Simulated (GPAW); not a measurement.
Crystal: HfB.

```
Hf B
1.0
     0.00000    2.31000    2.31000
     2.31000    0.00000    2.31000
     2.31000    2.31000    0.00000
Hf B
1 1
Direct
  0.50000 0.50000 0.50000
  0.00000 0.00000 0.00000
```

| Quantity | Value |
| --- | --- |
| Program | GPAW 26.7.0 |
| Task | relaxation of cell and atoms |
| Functional | PBEsol |
| Dispersion | D3 |
| Potentials or basis | PAW data sets generated in the run's folder for this functional |
| Cutoff | 800 eV |
| Basis | pw |
| k mesh | 10 × 10 × 10 |
| Occupations | fermi-dirac, width 0.05 eV |
| Spin | no spin polarisation |

At the start: pressure 22.1 GPa; volume 12.33 Å³/atom.

**Question.** Where does the relaxation end?

**Answer.** Over 4 steps the energy falls by 81.1 meV/atom and the volume is 13.60 Å³/atom (+10.3 %); space group Fm-3m (No. 225, to 0.05 Å).

The path:
```tsv
step	energy change (eV)	largest force (eV/Å)	pressure (GPa)	volume (Å³)
1	0.0000	0.0000	22.08	24.65
2	-0.0991	0.0000	12.97	25.57
3	-0.1617	0.0000	0.97	27.06
4	-0.1622	0.0000	0.05	27.19
```

Final structure:
```
Hf B
1.0
     0.00000    2.38672    2.38672
     2.38672    0.00000    2.38672
     2.38672    2.38672    0.00000
Hf B
1 1
Direct
  0.50000 0.50000 0.50000
  0.00000 0.00000 0.00000
```

Caveat: the real-space grid changes only in steps as the cell moves; pairwise dispersion overbinds metals, which lowers pressure and volume.

Timing: the PBEsol+D3 cell relaxation behind this (2 atoms in its input) took 70 s of wall time on one thread of Arm Neoverse V2. The host was shared with other jobs, which can slow a run.
